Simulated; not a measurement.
# NiO2: convergence and cost

The task, for NiO2: make a cell with atoms moved and axes strained at random, then sweep the plane-wave cutoff on the displaced cell.

Program: an electronic-structure code. Level of theory: DFT PBEsol, scalar-relativistic, plane waves, PAW. These are calculated values, not measurements.

4 further runs of the same task are left out: 2 for a broken database entry, 1 that didn't finish, 1 set aside as unsound or not needed. Runs told in other sessions of the task aren't counted.

**1. The system as given**

The structure is monoclinic, space group C2/m (No. 12). The conventional cell has a = 4.875 Å, b = 2.814 Å, c = 4.802 Å, α = 90.00°, β = 109.55°, γ = 90.00°. Ni (site symmetry 2/m) is surrounded by 6 O at 1.92 to 1.95 Å. Around O (site symmetry m) lie 3 Ni at 1.92 to 1.95 Å.

Cell or atoms stand a little off a more symmetric structure (R-3m at a tolerance of 0.3 Å), so results at this geometry aren't those of that ideal crystal.

As a file:

```cif
data_structure
_symmetry_space_group_name_H-M 'P 1'
_symmetry_Int_Tables_number 1
_cell_length_a 2.8146
_cell_length_b 2.8146
_cell_length_c 4.8023
_cell_angle_alpha 106.851
_cell_angle_beta 106.851
_cell_angle_gamma 59.987
_cell_volume 31.04
loop_
_atom_site_label
_atom_site_type_symbol
_atom_site_fract_x
_atom_site_fract_y
_atom_site_fract_z
_atom_site_occupancy
Ni1 Ni 0.00000 0.00000 0.00000 1
O1 O 0.73800 0.73800 0.23100 1
O2 O 0.26200 0.26200 0.76900 1
```

Source of the structure: the Crystallography Open Database. It is taken as it stands there.

**2. The base input**

The input, input.yaml:

```yaml
crystal:
  lattice:
    - [2.4377, -1.40705, 0.0]
    - [2.4377, 1.40705, 0.0]
    - [-1.60732, 0.0, 4.52531]
  atoms:
    - { symbol: Ni, position: [0.0, 0.0, 0.0] }
    - { symbol: O, position: [0.738, 0.738, 0.231] }
    - { symbol: O, position: [0.262, 0.262, 0.769] }
basis:
  ecutwfc: 420
kpoints:
  mp_grid: { grid: [12, 12, 6] }
hamiltonian:
  xc: pbesol
scf:
  occupations: { method: gaussian, width: 0.02 }
output:
  forces: true
  stress: true
  eigenvalues: true
  populations: true
```

It was run beforehand and gave: -2307.8478 eV/atom at zero smearing, pressure -17.37 GPa, largest force 2.117 eV/Å, gap on the mesh 0.68 eV, in 7 SCF cycles and 11 s.

**3. Atoms moved at random, cell strained**

The input, input.yaml:

```yaml
crystal:
  lattice:
    - [2.4482853192, -1.4221296618, -0.0247521763]
    - [2.4265736807, 1.384514466, -0.0016484302]
    - [-1.6316464897, 0.0495537344, 4.5668505524]
  atoms:
    - { symbol: Ni, position: [-0.0104088827, -0.0020777237, 0.0049260514] }
    - { symbol: O, position: [0.7503657836, 0.725167973, 0.2353168525] }
    - { symbol: O, position: [0.2615732865, 0.2600882351, 0.7827104313] }
basis:
  ecutwfc: 420
kpoints:
  mp_grid: { grid: [10, 10, 6] }
hamiltonian:
  xc: pbesol
scf:
  occupations: { method: gaussian, width: 0.02 }
output:
  forces: true
  stress: true
  eigenvalues: true
```

On the command line:

```sh
$ dft run input.yaml --threads 1 --pin off --max-ram 2560MiB --backend cpu --events-out ev --progress --plain --runs-dir out
```

Output, shortened:

```text
Warning: RAYON_NUM_THREADS=1 ignored (pool sized by the plan → 1); use --threads N
[...]
Pseudopotentials: kind: paw
Pseudopotential: Ni, paw, valence charge 18, recommended cutoff 420 eV (normal), Ni.paw
Pseudopotential: O, paw, valence charge 6, recommended cutoff 420 eV (normal), O.paw
Functional definition: PBEsol
[...]
Crystal: 3 atoms, lattice volume = 31.177 Å³
Basis set: ecut = 420 eV, 619 PW (Γ), exchange–correlation on 40×40×72 points (8 copies of the dense FFT grid, shifted against one another)
Bands: 19, of which v1, the nominal top of the filled ones, is band 15 counted from 1 (14 counted from 0)
Symmetry: 1 space group operations
Space group: P1 (ITA 1), of the structure as read, at distance tolerance 3.1e-5 Å
k-points: 304 of 600 (time reversal used)
[...]
SCF iter   1: F=—  HF=-6923.603652 eV  |F-HF|=—  |Δ(HF+E_count)|=         —  Δρ=1.57e-2  dr2=5.29e-2  ethr=1.77e-3  ⟨swp⟩=5.2  Hψ=24625  notcnv=0
[...]
SCF iter   9: F=-6923.588574 eV  HF=-6923.588574 eV  |F-HF|=3.31e-9  |Δ(HF+E_count)|=   3.17e-8  Δρ=5.97e-6  dr2=5.29e-9  ethr=2.98e-10  ⟨swp⟩=2.9  Hψ=20882  notcnv=0
[...]
SCF converged after 9 iterations
Free energy (F): -6923.588574 eV
[...]
E sigma→0 (E₀):  -6923.588574 eV
Fermi energy:    7.589857 eV
[...]
--- Forces (eV/Å), atoms counted from 1 ---
  atom   1  Ni     0.36985166    -0.56424982     0.48357211
  atom   2  O      0.04992875     0.31824683    -2.09373997
  atom   3  O     -0.41978317     0.24600651     1.61018924
[...]
--- Stress (GPa, compression-positive) ---
      -14.640990       1.737909       2.546848
        1.737908     -12.721762       0.197457
        2.546853       0.197458     -18.241839
  P = ⅓ Tr σ = -15.2015 GPa (-152.015 kbar)
--- Band table (eV; the first three rows and the last of 304) ---
  k-point 0: bands = ["-96.5001", "-57.0487", "-57.0087", "-56.8974", "-11.8350", "-9.7728", "1.4623", "2.3358", "2.4373", "5.2387", "5.2911", "6.3224", "6.4567", "6.6396", "6.7447", "9.0787", "9.2237", "14.4577", "17.9798"]
[...]
```

Run time: 15 s. Hardware: 1 thread of Oxide Virtual Turin-like (Zen 5), shared host; peak memory 0.51 GiB.

The change: all atoms moved at random (spread 0.04 Å), cell strained at random (1 %), on a 10×10×6 mesh.

Result: -2307.8629 eV/atom at zero smearing, pressure -15.20 GPa, largest force 2.118 eV/Å and a gap of 0.75 eV on the mesh.

**4. Plane-wave cutoff on the displaced cell: 200 eV**

Changes to input.yaml since step 3:

```diff
@@ -10,3 +10,3 @@
 basis:
-  ecutwfc: 420
+  ecutwfc: 200
 kpoints:
```

On the command line:

```sh
$ dft run input.yaml --threads 1 --pin off --max-ram 2560MiB --backend cpu --events-out ev --progress --plain --runs-dir out
```

Output, shortened:

```text
Warning: basis.ecutwfc = 200 eV is below the records' recommended 420 eV, and the density's cutoff is lower with it unless basis.ecutrho_ratio is high enough to keep the records' density cutoff: compare with a run at a higher cutoff
Warning: RAYON_NUM_THREADS=1 ignored (pool sized by the plan → 1); use --threads N
[...]
[... 4 set-up lines as earlier in the session ...]
[...]
Crystal: 3 atoms, lattice volume = 31.177 Å³
Basis set: ecut = 200 eV, 215 PW (Γ), exchange–correlation on 30×30×48 points (8 copies of the dense FFT grid, shifted against one another)
Bands: 19, of which v1, the nominal top of the filled ones, is band 15 counted from 1 (14 counted from 0)
[... 2 set-up lines as earlier in the session ...]
k-points: 304 of 600 (time reversal used)
[...]
SCF iter   1: F=—  HF=-6900.031375 eV  |F-HF|=—  |Δ(HF+E_count)|=         —  Δρ=1.83e-1  dr2=3.88e0  ethr=1.77e-3  ⟨swp⟩=4.3  Hψ=23010  notcnv=0
[...]
SCF iter  10: F=-6897.038602 eV  HF=-6897.038602 eV  |F-HF|=1.86e-9  |Δ(HF+E_count)|=   5.78e-8  Δρ=5.62e-6  dr2=5.95e-9  ethr=3.33e-10  ⟨swp⟩=4.7  Hψ=20736  notcnv=0
[...]
SCF converged after 10 iterations
Free energy (F): -6897.038602 eV
[...]
E sigma→0 (E₀):  -6897.038602 eV
Fermi energy:    7.580361 eV
[...]
--- Forces (eV/Å), atoms counted from 1 ---
  atom   1  Ni     1.11633535    -1.70916492     0.94639819
  atom   2  O      0.35180149     1.08902138     1.09103473
  atom   3  O     -1.46804422     0.62015058    -2.03737830
[...]
--- Stress (GPa, compression-positive) ---
       13.428191       5.207645       9.899147
        5.207645      27.726225       3.161969
        9.899147       3.161971      12.625137
  P = ⅓ Tr σ = 17.9265 GPa (179.265 kbar)
--- Band table (eV; the first three rows and the last of 304) ---
  k-point 0: bands = ["-99.0171", "-58.8212", "-58.8130", "-58.6641", "-12.9617", "-11.1762", "1.0237", "1.6669", "1.7960", "4.4104", "4.6355", "5.8355", "6.0384", "6.1071", "6.2784", "9.0259", "9.5032", "14.0151", "18.1178"]
[...]
```

Run time: 8 s. Hardware: 1 thread of Oxide Virtual Turin-like (Zen 5), shared host; peak memory 0.41 GiB.

This run gives -2299.0129 eV/atom at zero smearing, pressure 17.93 GPa, largest force 2.587 eV/Å and a gap of 0.73 eV on the mesh. The log warns that the cutoff lies under the recommended one.

**5. Plane-wave cutoff on the displaced cell set to 250 eV**

Changes to input.yaml since step 4:

```diff
@@ -10,3 +10,3 @@
 basis:
-  ecutwfc: 200
+  ecutwfc: 250
 kpoints:
```

On the command line:

```sh
$ dft run input.yaml --threads 1 --pin off --max-ram 2560MiB --backend cpu --events-out ev --progress --plain --runs-dir out
```

Output, shortened:

```text
Warning: basis.ecutwfc = 250 eV is below the records' recommended 420 eV, and the density's cutoff is lower with it unless basis.ecutrho_ratio is high enough to keep the records' density cutoff: compare with a run at a higher cutoff
Warning: RAYON_NUM_THREADS=1 ignored (pool sized by the plan → 1); use --threads N
[...]
[... 4 set-up lines as earlier in the session ...]
[...]
Crystal: 3 atoms, lattice volume = 31.177 Å³
Basis set: ecut = 250 eV, 275 PW (Γ), exchange–correlation on 30×30×54 points (8 copies of the dense FFT grid, shifted against one another)
Bands: 19, of which v1, the nominal top of the filled ones, is band 15 counted from 1 (14 counted from 0)
[... 2 set-up lines as earlier in the session ...]
k-points: 304 of 600 (time reversal used)
[...]
SCF iter   1: F=—  HF=-6918.059344 eV  |F-HF|=—  |Δ(HF+E_count)|=         —  Δρ=7.32e-2  dr2=7.13e-1  ethr=1.77e-3  ⟨swp⟩=4.4  Hψ=22918  notcnv=0
[...]
SCF iter   9: F=-6917.638787 eV  HF=-6917.638787 eV  |F-HF|=9.42e-9  |Δ(HF+E_count)|=   2.50e-7  Δρ=1.49e-5  dr2=3.94e-8  ethr=3.33e-10  ⟨swp⟩=5.0  Hψ=24278  notcnv=0
[...]
SCF converged after 9 iterations
Free energy (F): -6917.638787 eV
[...]
E sigma→0 (E₀):  -6917.638787 eV
Fermi energy:    7.406955 eV
[...]
--- Forces (eV/Å), atoms counted from 1 ---
  atom   1  Ni     0.47284747    -0.75311639     0.62681867
  atom   2  O      0.06763711     0.41477502    -2.82328104
  atom   3  O     -0.54049457     0.33833865     2.19639635
[...]
--- Stress (GPa, compression-positive) ---
      -23.568300       1.441726       3.548416
        1.441728     -20.582884       0.285395
        3.548418       0.285397     -25.069346
  P = ⅓ Tr σ = -23.0735 GPa (-230.735 kbar)
--- Band table (eV; the first three rows and the last of 304) ---
  k-point 0: bands = ["-97.1123", "-57.4842", "-57.4427", "-57.2558", "-12.1670", "-10.2278", "1.5100", "2.2016", "2.3210", "5.0997", "5.1310", "6.2863", "6.4060", "6.4721", "6.8279", "8.9102", "9.0919", "14.3029", "18.0161"]
[...]
```

Run time: 12 s. Hardware: 1 thread of Oxide Virtual Turin-like (Zen 5), shared host; peak memory 0.41 GiB.

This run gives -2305.8796 eV/atom at zero smearing, pressure -23.07 GPa, largest force 2.854 eV/Å and a gap of 0.72 eV on the mesh. The log warns that the cutoff lies under the recommended one.

**6. Plane-wave cutoff on the displaced cell: 300 eV**

Changes to input.yaml since step 5:

```diff
@@ -10,3 +10,3 @@
 basis:
-  ecutwfc: 250
+  ecutwfc: 300
 kpoints:
```

On the command line:

```sh
$ dft run input.yaml --threads 1 --pin off --max-ram 2560MiB --backend cpu --events-out ev --progress --plain --runs-dir out
```

Output, shortened:

```text
Warning: basis.ecutwfc = 300 eV is below the records' recommended 420 eV, and the density's cutoff is lower with it unless basis.ecutrho_ratio is high enough to keep the records' density cutoff: compare with a run at a higher cutoff
Warning: RAYON_NUM_THREADS=1 ignored (pool sized by the plan → 1); use --threads N
[...]
[... 4 set-up lines as earlier in the session ...]
[...]
Crystal: 3 atoms, lattice volume = 31.177 Å³
Basis set: ecut = 300 eV, 349 PW (Γ), exchange–correlation on 32×32×60 points (8 copies of the dense FFT grid, shifted against one another)
Bands: 19, of which v1, the nominal top of the filled ones, is band 15 counted from 1 (14 counted from 0)
[... 2 set-up lines as earlier in the session ...]
k-points: 304 of 600 (time reversal used)
[...]
SCF iter   1: F=—  HF=-6922.389764 eV  |F-HF|=—  |Δ(HF+E_count)|=         —  Δρ=3.44e-2  dr2=1.92e-1  ethr=1.77e-3  ⟨swp⟩=4.7  Hψ=23582  notcnv=0
[...]
SCF iter   9: F=-6922.319265 eV  HF=-6922.319265 eV  |F-HF|=5.74e-9  |Δ(HF+E_count)|=   1.32e-7  Δρ=1.00e-5  dr2=1.17e-8  ethr=3.33e-10  ⟨swp⟩=5.0  Hψ=24068  notcnv=0
[...]
SCF converged after 9 iterations
Free energy (F): -6922.319265 eV
[...]
E sigma→0 (E₀):  -6922.319265 eV
Fermi energy:    7.521495 eV
[...]
--- Forces (eV/Å), atoms counted from 1 ---
  atom   1  Ni     0.33509165    -0.51416497     0.46354513
  atom   2  O      0.05264104     0.28397236    -2.22535652
  atom   3  O     -0.38772803     0.23019237     1.76178496
[...]
--- Stress (GPa, compression-positive) ---
      -16.166340       1.646995       2.411995
        1.646994     -14.646415       0.021651
        2.411997       0.021653     -19.696046
  P = ⅓ Tr σ = -16.8363 GPa (-168.363 kbar)
--- Band table (eV; the first three rows and the last of 304) ---
  k-point 0: bands = ["-96.6278", "-57.1407", "-57.1000", "-56.9913", "-11.9343", "-9.9028", "1.4509", "2.3494", "2.4531", "5.2033", "5.2504", "6.3208", "6.4464", "6.6035", "6.7141", "9.0309", "9.1688", "14.4018", "17.9822"]
[...]
```

Wall time 9.8 s (1 thread of Oxide Virtual Turin-like (Zen 5), shared host); peak memory 0.44 GiB.

Result: -2307.4398 eV/atom at zero smearing, pressure -16.84 GPa, largest force 2.244 eV/Å and a gap of 0.72 eV on the mesh. The log warns that the cutoff lies under the recommended one.

**7. Plane-wave cutoff on the displaced cell set to 350 eV**

Changes to input.yaml since step 6:

```diff
@@ -10,3 +10,3 @@
 basis:
-  ecutwfc: 300
+  ecutwfc: 350
 kpoints:
```

On the command line:

```sh
$ dft run input.yaml --threads 1 --pin off --max-ram 2560MiB --backend cpu --events-out ev --progress --plain --runs-dir out
```

Output, shortened:

```text
Warning: basis.ecutwfc = 350 eV is below the records' recommended 420 eV, and the density's cutoff is lower with it unless basis.ecutrho_ratio is high enough to keep the records' density cutoff: compare with a run at a higher cutoff
Warning: RAYON_NUM_THREADS=1 ignored (pool sized by the plan → 1); use --threads N
[...]
[... 4 set-up lines as earlier in the session ...]
[...]
Crystal: 3 atoms, lattice volume = 31.177 Å³
Basis set: ecut = 350 eV, 489 PW (Γ), exchange–correlation on 36×36×60 points (8 copies of the dense FFT grid, shifted against one another)
Bands: 19, of which v1, the nominal top of the filled ones, is band 15 counted from 1 (14 counted from 0)
[... 2 set-up lines as earlier in the session ...]
k-points: 304 of 600 (time reversal used)
[...]
SCF iter   1: F=—  HF=-6923.388829 eV  |F-HF|=—  |Δ(HF+E_count)|=         —  Δρ=1.98e-2  dr2=7.58e-2  ethr=1.77e-3  ⟨swp⟩=4.9  Hψ=24175  notcnv=0
[...]
SCF iter   8: F=-6923.366145 eV  HF=-6923.366145 eV  |F-HF|=4.18e-10  |Δ(HF+E_count)|=   2.23e-7  Δρ=1.27e-5  dr2=1.75e-8  ethr=3.33e-10  ⟨swp⟩=5.5  Hψ=25869  notcnv=0
[...]
SCF converged after 8 iterations
Free energy (F): -6923.366145 eV
[...]
E sigma→0 (E₀):  -6923.366145 eV
Fermi energy:    7.576519 eV
[...]
--- Forces (eV/Å), atoms counted from 1 ---
  atom   1  Ni     0.36465202    -0.55494124     0.47914083
  atom   2  O      0.04418876     0.31282777    -2.10435739
  atom   3  O     -0.40883617     0.24210656     1.62528419
[...]
--- Stress (GPa, compression-positive) ---
      -14.706421       1.721160       2.465591
        1.721159     -12.896744       0.192242
        2.465597       0.192243     -18.311550
  P = ⅓ Tr σ = -15.3049 GPa (-153.049 kbar)
--- Band table (eV; the first three rows and the last of 304) ---
  k-point 0: bands = ["-96.5214", "-57.0661", "-57.0263", "-56.9154", "-11.8578", "-9.8020", "1.4523", "2.3355", "2.4363", "5.2272", "5.2793", "6.3053", "6.4389", "6.6235", "6.7277", "9.0596", "9.2079", "14.4419", "17.9778"]
[...]
```

It took 12 s on 1 thread of Oxide Virtual Turin-like (Zen 5), shared host; peak memory 0.46 GiB.

Read-out: -2307.7887 eV/atom at zero smearing, pressure -15.30 GPa, largest force 2.128 eV/Å and a gap of 0.75 eV on the mesh. The log warns that the cutoff lies under the recommended one.

**8. Plane-wave cutoff on the displaced cell: 600 eV**

Changes to input.yaml since step 7:

```diff
@@ -10,3 +10,3 @@
 basis:
-  ecutwfc: 350
+  ecutwfc: 600
 kpoints:
```

On the command line:

```sh
$ dft run input.yaml --threads 1 --pin off --max-ram 2560MiB --backend cpu --events-out ev --progress --plain --runs-dir out
```

Output, shortened:

```text
Warning: RAYON_NUM_THREADS=1 ignored (pool sized by the plan → 1); use --threads N
[...]
[... 4 set-up lines as earlier in the session ...]
[...]
Crystal: 3 atoms, lattice volume = 31.177 Å³
Basis set: ecut = 600 eV, 1053 PW (Γ), exchange–correlation on 48×48×80 points (8 copies of the dense FFT grid, shifted against one another)
Bands: 19, of which v1, the nominal top of the filled ones, is band 15 counted from 1 (14 counted from 0)
[... 2 set-up lines as earlier in the session ...]
k-points: 304 of 600 (time reversal used)
[...]
SCF iter   1: F=—  HF=-6923.619963 eV  |F-HF|=—  |Δ(HF+E_count)|=         —  Δρ=1.54e-2  dr2=5.17e-2  ethr=1.77e-3  ⟨swp⟩=5.7  Hψ=26586  notcnv=0
[...]
SCF iter   9: F=-6923.604739 eV  HF=-6923.604739 eV  |F-HF|=1.11e-10  |Δ(HF+E_count)|=   2.86e-8  Δρ=5.74e-6  dr2=5.46e-9  ethr=2.02e-10  ⟨swp⟩=3.1  Hψ=22800  notcnv=0
[...]
SCF converged after 9 iterations
Free energy (F): -6923.604739 eV
[...]
E sigma→0 (E₀):  -6923.604739 eV
Fermi energy:    7.589643 eV
[...]
--- Forces (eV/Å), atoms counted from 1 ---
  atom   1  Ni     0.36959978    -0.56367827     0.48311764
  atom   2  O      0.04966628     0.31809063    -2.09688584
  atom   3  O     -0.41926906     0.24559092     1.61376310
[...]
--- Stress (GPa, compression-positive) ---
      -14.692223       1.738289       2.543815
        1.738289     -12.785315       0.200090
        2.543820       0.200090     -18.281326
  P = ⅓ Tr σ = -15.2530 GPa (-152.530 kbar)
--- Band table (eV; the first three rows and the last of 304) ---
  k-point 0: bands = ["-96.5035", "-57.0498", "-57.0098", "-56.8987", "-11.8337", "-9.7715", "1.4620", "2.3362", "2.4376", "5.2384", "5.2908", "6.3228", "6.4569", "6.6391", "6.7441", "9.0787", "9.2239", "14.4590", "17.9769"]
[...]
```

Wall time 39 s (1 thread of Oxide Virtual Turin-like (Zen 5), shared host); peak memory 0.61 GiB.

Read-out: -2307.8682 eV/atom at zero smearing, pressure -15.25 GPa, largest force 2.121 eV/Å and a gap of 0.75 eV on the mesh.

**9. Summary: the plane-wave cutoff on the displaced cell**

ΔE: energy per atom at zero smearing, less that of the run at 600 eV. Pressure is positive in compression and holds a correction for the finite cutoff (Pulay stress).

```
cutoff (eV)  ΔE (meV/atom)  pressure (GPa)  largest change of a force component (eV/Å)  gap on the mesh (eV)  plane waves at Γ  SCF cycles  CPU time
        200           8855           17.93                                       3.651                 0.734               215          10     8.1 s
        250           1989          -23.07                                       0.726                 0.720               275           9      13 s
        300            428          -16.84                                       0.148                 0.715               349           9     9.9 s
        350           79.5          -15.30                                       0.012                 0.751               489           8      12 s
        420           5.39          -15.20                                       0.004                 0.753               619           9      15 s
        600           0.00          -15.25                                       0.000                 0.754              1053           9      40 s
```

CPU times come from a shared host, so they are rough.

**10. Results**

```
                                                                        quantity                                        value
                                                                  displaced cell  pressure -15.2 GPa, gap on the mesh 0.75 eV
plane-wave cutoff on the displaced cell: within 10 and 1 meV/atom of 600 eV from                   420 eV; none of the others
```

The last step in the plane-wave cutoff on the displaced cell still changes the energy by 5.39 meV/atom: the series is not settled to 1 meV/atom. Total energies converge more slowly with the cutoff than differences between like structures do. The pressure is off by up to 33.2 GPa. Forces stay within 0.01 eV/Å of the reference from 420 eV on. The listed cell is far from this method's equilibrium (-17.4 GPa, forces up to 2.12 eV/Å), so its values are not those of the relaxed crystal. In some runs cutoff or mesh lie under the advised values, so their numbers carry a basis error.

No run allows spin polarisation, though the cell holds Ni.
